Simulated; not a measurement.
# SrIn2: an axial (c/a) deformation path

Aim: for SrIn2, follow an axial (c/a) deformation at fixed volume.

Program: an electronic-structure code. Level of theory: DFT PBEsol, scalar-relativistic, plane waves, PAW. These are calculated values, not measurements.

1 further run of the same task is left out (it didn't finish).

### 1 The structure to begin with

It takes space group P6_3/mmc (No. 194, hexagonal). The conventional cell has a = 4.997 Å, b = 4.997 Å, c = 7.951 Å, α = 90.00°, β = 90.00°, γ = 120.00°. Sr (site symmetry -6m2) has 12 In at 3.31 to 3.72 Å as nearest neighbours. In (site symmetry 3m) has 4 In at 2.98 to 3.25 Å and 3 Sr at 3.31 Å as nearest neighbours.

As a file:

```cif
data_structure
_symmetry_space_group_name_H-M 'P 1'
_symmetry_Int_Tables_number 1
_cell_length_a 4.9970
_cell_length_b 4.9970
_cell_length_c 7.9506
_cell_angle_alpha 90.000
_cell_angle_beta 90.000
_cell_angle_gamma 120.000
_cell_volume 171.93
loop_
_atom_site_label
_atom_site_type_symbol
_atom_site_fract_x
_atom_site_fract_y
_atom_site_fract_z
_atom_site_occupancy
Sr1 Sr 0.00000 0.00000 0.75000 1
Sr2 Sr 0.00000 0.00000 0.25000 1
In1 In 0.33333 0.66667 0.95418 1
In2 In 0.66667 0.33333 0.45418 1
In3 In 0.33333 0.66667 0.54582 1
In4 In 0.66667 0.33333 0.04582 1
```

It goes back to an entry of the Materials Project, which need not be the stable form.

This cell was relaxed beforehand with the same method: volume 28.65 Å³/atom, gap on the mesh none (metal).

### 2 Zero of the scan

input.yaml

```yaml
crystal:
  lattice:
    - [4.9969625124, 0.0, 0.0]
    - [-2.4984812562, 4.3274964775, 0.0]
    - [0.0, 0.0, 7.9506344398]
  atoms:
    - { symbol: Sr, position: [0.0, 0.0, 0.75] }
    - { symbol: Sr, position: [0.0, 0.0, 0.25] }
    - { symbol: In, position: [0.3333333333, 0.6666666667, 0.9541848931] }
    - { symbol: In, position: [0.6666666667, 0.3333333333, 0.4541848931] }
    - { symbol: In, position: [0.3333333333, 0.6666666667, 0.5458151069] }
    - { symbol: In, position: [0.6666666667, 0.3333333333, 0.0458151069] }
basis:
  ecutwfc: 420
kpoints:
  mp_grid: { grid: [12, 12, 8] }
hamiltonian:
  xc: pbesol
scf:
  occupations: { method: gaussian, width: 0.15 }
output:
  forces: true
  stress: true
  eigenvalues: true
  write_density: true
  write_potential: true
  elf: true
  volumetric_format: npy
```

Started as:

```console
> dft run input.yaml --threads 1 --pin off --max-ram 2560MiB --backend cpu --events-out ev --progress --plain --runs-dir out
```

Standard output:

```text
Warning: RAYON_NUM_THREADS=1 ignored (pool sized by the plan → 1); use --threads N
Engine: dft, aarch64-unknown-linux-gnu
Pseudopotentials: kind: paw
Pseudopotential: Sr, paw, valence charge 10, recommended cutoff 420 eV (normal), Sr.paw
Pseudopotential: In, paw, valence charge 13, recommended cutoff 420 eV (normal), In.paw
Functional definition: PBEsol
  exchange = pbesol_x
  correlation = pbesol_c
Crystal: 6 atoms, lattice volume = 171.927 Å³
Basis set: ecut = 420 eV, 3393 PW (Γ), exchange–correlation on 72×72×108 points (8 copies of the dense FFT grid, shifted against one another)
Bands: 44, of which v1, the nominal top of the filled ones, is band 36 counted from 1 (35 counted from 0)
Symmetry: 24 space group operations
Space group: P63/mmc (ITA 194), of the structure as read, at distance tolerance 5.6e-5 Å
k-points: 95 of 1152
Non-local potential: Sr, projectors of the file, l = 0: 3, l = 1: 2, l = 2: 2
Non-local potential: In, projectors of the file, l = 0: 2, l = 1: 2, l = 2: 2, l = 3: 2
PAW form: soft (Blöchl's): semilocal exchange-correlation on the pseudo side does not see the compensation charge
PAW frozen core: Sr, regenerated for the run's functional, and the local potential with it (the file was generated under x = pbe(κ = 0.804, μ = 0.2195149727645171), c = pbe(β = 0.06672455060314922))
PAW frozen core: In, regenerated for the run's functional, and the local potential with it (the file was generated under x = pbe(κ = 0.804, μ = 0.2195149727645171), c = pbe(β = 0.06672455060314922))
PAW one-centre angular grid: Sr, 110 points (default); XC on 64 Gauss nodes
PAW one-centre angular grid: In, 590 points (default); XC on 64 Gauss nodes
Initial density: superposition of atomic densities (neutral atoms: chi_scale 0, normalization atom), corrected by the library's trained network
Initial wavefunctions: pseudopotential atomic-orbital guess
Functional: x = pbesol(κ = 0.804, μ = 0.12345679012345678), c = pbesol(β = 0.046)
SCF iter   1: F=—  HF=-29089.149842 eV  |F-HF|=—  |Δ(HF+E_count)|=         —  Δρ=3.53e-3  dr2=1.84e-2  ethr=1.77e-3  ⟨swp⟩=9.6  Hψ=21850  notcnv=0
preconditioner: auto → Kerker (q_TF=auto, 2.360 Å⁻¹)  [metal: Δε(μ)=0.027 eV  Ē_g=14.595 eV  σ=0.150 eV  W_gap=0.10  n_scr=34 (ndim 8)  ℏωp=23.4 eV  f_vac=0.000  D(μ)=0.80/eV (n_scr^D=2)]
SCF iter   2: F=—  HF=-29089.146159 eV  |F-HF|=—  |Δ(HF+E_count)|=   3.68e-3  Δρ=1.62e-3  dr2=5.67e-3  ethr=2.56e-5  ⟨swp⟩=2.5  Hψ=8173  notcnv=0  defer=1
SCF iter   3: F=—  HF=-29089.144809 eV  |F-HF|=—  |Δ(HF+E_count)|=   1.35e-3  Δρ=4.67e-4  dr2=7.53e-4  ethr=7.87e-6  ⟨swp⟩=3.0  Hψ=6869  notcnv=0  defer=1
SCF iter   4: F=—  HF=-29089.144676 eV  |F-HF|=—  |Δ(HF+E_count)|=   1.33e-4  Δρ=1.03e-4  dr2=3.19e-5  ethr=1.05e-6  ⟨swp⟩=2.0  Hψ=4722  notcnv=0  defer=1
SCF iter   5: F=—  HF=-29089.144686 eV  |F-HF|=—  |Δ(HF+E_count)|=   1.03e-5  Δρ=2.79e-5  dr2=1.66e-6  ethr=4.43e-8  ⟨swp⟩=2.0  Hψ=7221  notcnv=0  defer=1
SCF iter   6: F=—  HF=-29089.144686 eV  |F-HF|=—  |Δ(HF+E_count)|=   1.11e-7  Δρ=8.60e-6  dr2=1.47e-7  ethr=2.31e-9  ⟨swp⟩=2.1  Hψ=6445  notcnv=0  defer=1
SCF iter   7: F=-29089.144686 eV  HF=-29089.144686 eV  |F-HF|=5.12e-9  |Δ(HF+E_count)|=   1.65e-8  Δρ=2.24e-6  dr2=1.22e-8  ethr=1.39e-10  ⟨swp⟩=15.6  Hψ=33417  notcnv=0
SCF 1 converged in 7 iterations: F = -29089.144686 eV  dr2 = 1.22e-8
SCF converged after 7 iterations
Free energy (F): -29089.144686 eV
Harris-Foulkes:  -29089.144686 eV  (|F-HF|=5.12e-9)
Internal energy: -29089.135664 eV  (E = F + TS)
E sigma→0 (E₀):  -29089.140175 eV
Entropy (-TS):   -0.009022 eV (-1.504 meV/atom)
Fermi energy:    9.614516 eV
--- Per-component energies (eV) ---
  E_band       = -297.089200
  E_kinetic    = 1465.705987
  E_local      = -5980.615628  (includes V_loc(G=0)·N_el)
  E_nonlocal   = 1874.111463
  E_hartree    = 2178.841964
  E_xc         = -1200.533738
  E_vxc        = -726.876313  (∫ρ·V_xc dr)
  E_paw        = -21619.947722  (= ΣΔE_a)
  E_vpaw       = -1287.099147  (= ΣTr[D̂ρ^β])
  E_aug_tail   = 0.000099  (compensation charges beyond the density's cutoff)
  E_ewald      = -5807.910394
  E_core_change = 1.212305  (= ΣΔE_core)
  E_smearing   = -0.009022  (= −TS)
  E_closure    = 0.000000  (closes the sum)
  Σ components = -29089.144686   (vs F -29089.144686, Δ=0.00e0)
--- Forces (eV/Å), atoms counted from 1 ---
  atom   1  Sr    -0.00000000     0.00000000     0.00000000
  atom   2  Sr     0.00000000     0.00000000    -0.00000000
  atom   3  In     0.00000000    -0.00000000     0.00186483
  atom   4  In     0.00000000     0.00000000     0.00186483
  atom   5  In    -0.00000000    -0.00000000    -0.00186483
  atom   6  In     0.00000000     0.00000000    -0.00186483
  max |Σ_I F_I| component: 2.78e-17 eV/Å
--- Stress (GPa, compression-positive) ---
       -0.006578       0.000000       0.000000
        0.000000      -0.006578      -0.000000
        0.000000      -0.000000       0.018770
  P = ⅓ Tr σ = 0.0019 GPa (0.019 kbar)
--- Band table (eV; the first three rows and the last of 95) ---
  k-point 0: bands = ["-26.0044", "-25.9907", "-8.2626", "-8.1065", "-8.1065", "-8.0756", "-8.0756", "-7.9994", "-5.0379", "-5.0379", "-5.0356", "-5.0356", "-5.0194", "-5.0050", "-5.0050", "-4.9462", "-4.9462", "-4.8680", "-4.8226", "-4.7171", "-4.7171", "-4.6988", "-4.6988", "-4.6944", "-4.6944", "-4.6666", "-4.6666", "-4.6604", "1.1914", "2.9339", "5.1668", "8.3977", "8.3977", "9.2906", "9.9248", "10.0779", "10.3503", "10.3503", "10.4799", "10.4799", "11.2294", "11.2294", "12.0498", "12.0735"]
  k-point 1: bands = ["-26.0039", "-25.9912", "-8.2530", "-8.1053", "-8.1053", "-8.0768", "-8.0768", "-8.0098", "-5.0387", "-5.0387", "-5.0361", "-5.0361", "-5.0156", "-5.0019", "-5.0019", "-4.9481", "-4.9481", "-4.8838", "-4.8064", "-4.7165", "-4.7165", "-4.6996", "-4.6996", "-4.6931", "-4.6931", "-4.6675", "-4.6675", "-4.6646", "1.2325", "2.7974", "5.3659", "8.4377", "8.4377", "9.3302", "9.4243", "10.1307", "10.1307", "10.3850", "10.5184", "10.5184", "11.3890", "11.3890", "11.8753", "12.2778"]
  k-point 2: bands = ["-26.0024", "-25.9927", "-8.2254", "-8.1020", "-8.1020", "-8.0802", "-8.0802", "-8.0394", "-5.0402", "-5.0402", "-5.0376", "-5.0376", "-5.0045", "-4.9940", "-4.9940", "-4.9535", "-4.9535", "-4.9109", "-4.7781", "-4.7148", "-4.7148", "-4.7016", "-4.7016", "-4.6896", "-4.6896", "-4.6769", "-4.6702", "-4.6702", "1.3546", "2.4888", "5.8604", "8.5568", "8.5568", "8.7403", "9.4492", "9.7393", "9.7393", "10.4670", "10.6321", "10.6321", "11.4768", "11.4768", "11.7052", "12.8228"]
  k-point 94: bands = ["-25.9961", "-25.9961", "-8.1268", "-8.1268", "-8.1182", "-8.1182", "-8.1163", "-8.1163", "-5.1604", "-5.1604", "-5.0535", "-5.0535", "-5.0001", "-5.0001", "-4.9120", "-4.9120", "-4.8587", "-4.8587", "-4.8256", "-4.8256", "-4.7598", "-4.7598", "-4.7211", "-4.7211", "-4.6263", "-4.6263", "-4.5525", "-4.5525", "3.6373", "3.6373", "4.3163", "4.3163", "6.9863", "6.9863", "8.7563", "8.7563", "10.4088", "10.4088", "12.1826", "12.1826", "12.3814", "12.3814", "13.3153", "13.3153"]
```

Run time: 41 s. Hardware: 1 thread of Arm Neoverse V2, shared host; peak memory 0.71 GiB.

Density in a lattice plane of the grid's cell (edges 5.00 and 7.95 Å, at 0.000 of the third edge), which holds Sr.

Ten even steps from ' ' (0.04 e/Å³) to '@' (2.69 e/Å³):
```
                                
                                
==--..                      ..--
@@@@**..                  ..**@@
--%%%%::                  ::%%%%
@@@@**..                  ..**@@
==--..                      ..--
                                
                                
                                
                                
                                
==--..                      ..--
@@@@**..                  ..**@@
--%%%%::                  ::%%%%
@@@@**..                  ..**@@
==--..                      ..--
                                
                                
                                
```
Columns run along the first of these edges and rows up along the second, over one cell in 16 and 20 even steps from the bottom left corner. Atoms in the plane (fractional): Sr at (0.00, 0.75), Sr at (0.00, 0.25).

ELF in the same plane.

Values, 12 rows by 8 columns:
```
0.16 0.08 0.23 0.45 0.44 0.45 0.23 0.08
0.84 0.78 0.09 0.26 0.37 0.26 0.09 0.78
0.00 0.84 0.24 0.13 0.27 0.13 0.24 0.84
0.84 0.78 0.09 0.26 0.37 0.26 0.09 0.78
0.16 0.08 0.23 0.45 0.44 0.45 0.23 0.08
0.07 0.16 0.43 0.49 0.46 0.49 0.43 0.16
0.16 0.08 0.23 0.45 0.44 0.45 0.23 0.08
0.84 0.78 0.09 0.26 0.37 0.26 0.09 0.78
0.00 0.84 0.24 0.13 0.27 0.13 0.24 0.84
0.84 0.78 0.09 0.26 0.37 0.26 0.09 0.78
0.16 0.08 0.23 0.45 0.44 0.45 0.23 0.08
0.07 0.16 0.43 0.49 0.46 0.49 0.43 0.16
```
Columns run along the first of these edges and rows up along the second, over one cell in 8 and 12 even steps from the bottom left corner. Atoms in the plane (fractional): Sr at (0.00, 0.75), Sr at (0.00, 0.25).

Both are smooth fields of the valence electrons: close to the nuclei they are not physical.

The highest ELF values outside the cores: 0.53 on the In–In line, 1.6 Å from In; 0.49 between the atoms, 1.6 Å from In.

Reference values: F = -29089.1447 eV; pressure 0.00 GPa; largest force 0.002 eV/Å; gap on the mesh none (metal).

### 3 A further run, with the input changed

input.yaml, as its differences from that of step 2:

```diff
@@ -12,4 +12,2 @@
     - { symbol: In, position: [0.6666666667, 0.3333333333, 0.0458151069] }
-basis:
-  ecutwfc: 420
 kpoints:
@@ -18,11 +16,9 @@
   xc: pbesol
+  pseudopotentials: { kind: paw, source: jth }
 scf:
   occupations: { method: gaussian, width: 0.15 }
+  mixing: { preconditioner: kerker }
 output:
   forces: true
+  eigenvalues: true
   stress: true
-  eigenvalues: true
-  write_density: true
-  write_potential: true
-  elf: true
-  volumetric_format: npy
```

Started as:

```console
> dft run input.yaml --threads 1 --pin off --max-ram 2560MiB --backend cpu --events-out ev --progress --plain --runs-dir out
```

Standard output:

```text
Error: inconsistent input (hamiltonian.pseudopotentials.source, hamiltonian.xc, hamiltonian.pseudopotentials.xc_functional): this build's library has no table of `source: jth` for `kind: paw` and the PBEsol files: it has one for `kind: paw` and the PBE files, or for `kind: paw` and the LDA files. Leave `source` out
```

Wall time 0.02 s (1 thread of Arm Neoverse V2, shared host); peak memory 0.037 GiB.

### 4 Diagnosis

The program refused the input before any cycle. It says: «inconsistent input (hamiltonian.pseudopotentials.source, hamiltonian.xc ...»

Look at the input: hamiltonian.pseudopotentials.kind is paw; hamiltonian.pseudopotentials.source is jth. What was asked isn't available in this combination.

Remedy: delete hamiltonian.pseudopotentials.kind and hamiltonian.pseudopotentials.source (the default then holds).

### 5 The scan: an axial (c/a) deformation path

At fixed volume and fractional coordinates, lengths along (0.000, 0.000, 1.000) are scaled against those across it; ρ is that ratio over its starting value.

### 6 Point ρ = 0.850

input.yaml, as its differences from that of step 2:

```diff
@@ -2,5 +2,5 @@
   lattice:
-    - [4.9969625124, 0.0, 0.0]
-    - [-2.4984812562, 4.3274964775, 0.0]
-    - [0.0, 0.0, 7.9506344398]
+    - [5.2751293839, 0.0, 0.0]
+    - [-2.6375646919, 4.5683960547, 0.0]
+    - [0.0, 0.0, 7.1342403435]
   atoms:
```

Started as:

```console
> dft run input.yaml --threads 1 --pin off --max-ram 2560MiB --backend cpu --events-out ev --progress --plain --runs-dir out
```

Standard output, cut to the lines that bear on the results:

```text
Warning: RAYON_NUM_THREADS=1 ignored (pool sized by the plan → 1); use --threads N
[...]
[... 4 set-up lines as earlier in the session ...]
[...]
Crystal: 6 atoms, lattice volume = 171.927 Å³
Basis set: ecut = 420 eV, 3353 PW (Γ), exchange–correlation on 72×72×96 points (8 copies of the dense FFT grid, shifted against one another)
Bands: 44, of which v1, the nominal top of the filled ones, is band 36 counted from 1 (35 counted from 0)
[... 2 set-up lines as earlier in the session ...]
k-points: 95 of 1152
[...]
SCF iter   1: F=—  HF=-29088.583912 eV  |F-HF|=—  |Δ(HF+E_count)|=         —  Δρ=3.07e-3  dr2=1.25e-2  ethr=1.77e-3  ⟨swp⟩=9.9  Hψ=22235  notcnv=0
[...]
SCF iter   7: F=-29088.580921 eV  HF=-29088.580921 eV  |F-HF|=5.24e-9  |Δ(HF+E_count)|=   8.28e-8  Δρ=2.49e-6  dr2=1.46e-8  ethr=1.39e-10  ⟨swp⟩=15.5  Hψ=33789  notcnv=0
[...]
SCF converged after 7 iterations
Free energy (F): -29088.580921 eV
[...]
E sigma→0 (E₀):  -29088.567937 eV
Entropy (-TS):   -0.025968 eV (-4.328 meV/atom)
Fermi energy:    9.459001 eV
[...]
--- Forces (eV/Å), atoms counted from 1 ---
  atom   1  Sr     0.00000000    -0.00000000     0.00000000
  atom   2  Sr     0.00000000     0.00000000     0.00000000
  atom   3  In    -0.00000000    -0.00000000     0.40502993
  atom   4  In    -0.00000000     0.00000000     0.40502993
  atom   5  In     0.00000000    -0.00000000    -0.40502993
  atom   6  In    -0.00000000     0.00000000    -0.40502993
[...]
--- Stress (GPa, compression-positive) ---
       -3.451478      -0.000000       0.000000
        0.000000      -3.451478       0.000000
        0.000000       0.000000       6.347789
  P = ⅓ Tr σ = -0.1851 GPa (-1.851 kbar)
--- Band table (eV; the first three rows and the last of 95) ---
[...]
```

Run time: 44 s. Hardware: 1 thread of Arm Neoverse V2, shared host; peak memory 0.7 GiB.

Density in a lattice plane of the grid's cell (edges 5.28 and 7.13 Å, at 0.000 of the third edge), which holds Sr.

Values in e/Å³, 12 rows by 8 columns:
```
0.23 0.12 0.08 0.12 0.16 0.12 0.08 0.12
2.39 0.97 0.10 0.08 0.09 0.08 0.10 0.97
1.07 2.06 0.14 0.06 0.06 0.06 0.14 2.06
2.39 0.97 0.10 0.08 0.09 0.08 0.10 0.97
0.23 0.12 0.08 0.12 0.16 0.12 0.08 0.12
0.06 0.06 0.09 0.15 0.20 0.15 0.09 0.06
0.23 0.12 0.08 0.12 0.16 0.12 0.08 0.12
2.39 0.97 0.10 0.08 0.09 0.08 0.10 0.97
1.07 2.06 0.14 0.06 0.06 0.06 0.14 2.06
2.39 0.97 0.10 0.08 0.09 0.08 0.10 0.97
0.23 0.12 0.08 0.12 0.16 0.12 0.08 0.12
0.06 0.06 0.09 0.15 0.20 0.15 0.09 0.06
```
Columns run along the first of these edges and rows up along the second, over one cell in 8 and 12 even steps from the bottom left corner. Atoms in the plane (fractional): Sr at (0.00, 0.75), Sr at (0.00, 0.25).

ELF in the same plane.

Values, 12 rows by 8 columns:
```
0.32 0.11 0.21 0.43 0.42 0.43 0.21 0.11
0.84 0.80 0.08 0.26 0.32 0.26 0.08 0.80
0.00 0.84 0.15 0.14 0.22 0.14 0.15 0.84
0.84 0.80 0.08 0.26 0.32 0.26 0.08 0.80
0.32 0.11 0.21 0.43 0.42 0.43 0.21 0.11
0.04 0.12 0.42 0.48 0.45 0.48 0.42 0.12
0.32 0.11 0.21 0.43 0.42 0.43 0.21 0.11
0.84 0.80 0.08 0.26 0.32 0.26 0.08 0.80
0.00 0.84 0.15 0.14 0.22 0.14 0.15 0.84
0.84 0.80 0.08 0.26 0.32 0.26 0.08 0.80
0.32 0.11 0.21 0.43 0.42 0.43 0.21 0.11
0.04 0.12 0.42 0.48 0.45 0.48 0.42 0.12
```
Columns run along the first of these edges and rows up along the second, over one cell in 8 and 12 even steps from the bottom left corner. Atoms in the plane (fractional): Sr at (0.00, 0.75), Sr at (0.00, 0.25).

Both are smooth fields of the valence electrons: close to the nuclei they are not physical.

The highest ELF values outside the cores: 0.49 between the atoms, 1.8 Å from In.

### 7 Point ρ = 1.200

input.yaml, as its differences from that of step 6:

```diff
@@ -2,5 +2,5 @@
   lattice:
-    - [5.2751293839, 0.0, 0.0]
-    - [-2.6375646919, 4.5683960547, 0.0]
-    - [0.0, 0.0, 7.1342403435]
+    - [4.7023217591, 0.0, 0.0]
+    - [-2.3511608796, 4.0723301002, 0.0]
+    - [0.0, 0.0, 8.9782001524]
   atoms:
@@ -24,5 +24 @@
   eigenvalues: true
-  write_density: true
-  write_potential: true
-  elf: true
-  volumetric_format: npy
```

Started as:

```console
> dft run input.yaml --threads 1 --pin off --max-ram 2560MiB --backend cpu --events-out ev --progress --plain --runs-dir out
```

Standard output, cut to the lines that bear on the results:

```text
[...]
SCF converged after 7 iterations
Free energy (F): -29088.607620 eV
[...]
E sigma→0 (E₀):  -29088.594148 eV
Entropy (-TS):   -0.026944 eV (-4.491 meV/atom)
Fermi energy:    9.466703 eV
[...]
--- Forces (eV/Å), atoms counted from 1 ---
  atom   1  Sr     0.00000000    -0.00000000     0.00000000
  atom   2  Sr    -0.00000000     0.00000000     0.00000000
  atom   3  In    -0.00000000    -0.00000000     0.22207836
  atom   4  In     0.00000000     0.00000000     0.22207836
  atom   5  In    -0.00000000    -0.00000000    -0.22207836
  atom   6  In     0.00000000     0.00000000    -0.22207836
[...]
--- Stress (GPa, compression-positive) ---
        4.995715      -0.000000       0.000000
       -0.000000       4.995715       0.000000
        0.000000       0.000000      -1.919497
  P = ⅓ Tr σ = 2.6906 GPa (26.906 kbar)
--- Band table (eV; the first three rows and the last of 95) ---
[...]
```

Run time: 30 s. Hardware: 1 thread of Arm Neoverse V2, shared host; peak memory 0.71 GiB.

### 8 Variant: xc revpbe, accuracy high, ecutwfc left out

input.yaml, as its differences from that of step 7:

```diff
@@ -12,4 +12,2 @@
     - { symbol: In, position: [0.6666666667, 0.3333333333, 0.0458151069] }
-basis:
-  ecutwfc: 420
 kpoints:
@@ -17,3 +15,3 @@
 hamiltonian:
-  xc: pbesol
+  xc: revpbe
 scf:
@@ -22,3 +20,4 @@
   forces: true
+  eigenvalues: true
   stress: true
-  eigenvalues: true
+accuracy: high
```

Started as:

```console
> dft run input.yaml --threads 1 --pin off --max-ram 2560MiB --backend cpu --events-out ev --progress --plain --runs-dir out
```

Standard output, cut to the lines that bear on the results:

```text
Warning: RAYON_NUM_THREADS=1 ignored (pool sized by the plan → 1); use --threads N
[...]
[... 3 set-up lines as earlier in the session ...]
Functional definition: revPBE
[...]
Crystal: 6 atoms, lattice volume = 171.927 Å³
Basis set: ecut = 420 eV, 3349 PW (Γ), exchange–correlation on 72×72×144 points (8 copies of the dense FFT grid, shifted against one another)
Bands: 44, of which v1, the nominal top of the filled ones, is band 36 counted from 1 (35 counted from 0)
[... 2 set-up lines as earlier in the session ...]
k-points: 95 of 1152
[...]
SCF iter   1: F=—  HF=-29515.336106 eV  |F-HF|=—  |Δ(HF+E_count)|=         —  Δρ=2.08e-3  dr2=8.71e-3  ethr=1.77e-3  ⟨swp⟩=10.3  Hψ=22546  notcnv=0
[...]
SCF iter  11: F=-29515.337573 eV  HF=-29515.337573 eV  |F-HF|=0.00e0  |Δ(HF+E_count)|=  1.09e-11  Δρ=5.60e-8  dr2=8.32e-12  ethr=1.00e-12  ⟨swp⟩=4.9  Hψ=15090  notcnv=0
[...]
SCF converged after 11 iterations
Free energy (F): -29515.337573 eV
[...]
E sigma→0 (E₀):  -29515.324390 eV
Entropy (-TS):   -0.026366 eV (-4.394 meV/atom)
Fermi energy:    9.739516 eV
[...]
--- Forces (eV/Å), atoms counted from 1 ---
  atom   1  Sr     0.00000000     0.00000000     0.00000000
  atom   2  Sr    -0.00000000     0.00000000     0.00000000
  atom   3  In    -0.00000000    -0.00000000     0.17791475
  atom   4  In     0.00000000     0.00000000     0.17791475
  atom   5  In    -0.00000000    -0.00000000    -0.17791475
  atom   6  In     0.00000000     0.00000000    -0.17791475
[...]
--- Stress (GPa, compression-positive) ---
        9.222117      -0.000000       0.000000
       -0.000000       9.222117       0.000000
        0.000000       0.000000       1.308471
  P = ⅓ Tr σ = 6.5842 GPa (65.842 kbar)
--- Band table (eV; the first three rows and the last of 95) ---
[...]
```

Run time: 49 s. Hardware: 1 thread of Arm Neoverse V2, shared host; peak memory 0.73 GiB.

```tsv
run	ending	energy change	pressure (GPa)	gap (eV)	force (eV/Å)	cycles	time
step 7	converged	-	2.7	0.00	0.22	7	30 s
variant	converged	not comparable	6.6	0.00	0.18	11	49 s
```

After a change of functional the difference of the totals has no physical meaning; the pressure goes from 2.7 to 6.6 GPa and the largest force goes from 0.22 to 0.18 eV/Å. The accuracy level changed too. Cost: 11 SCF cycles against 7, 49 s against 30 s.

(Continued in part 2 of 2.)
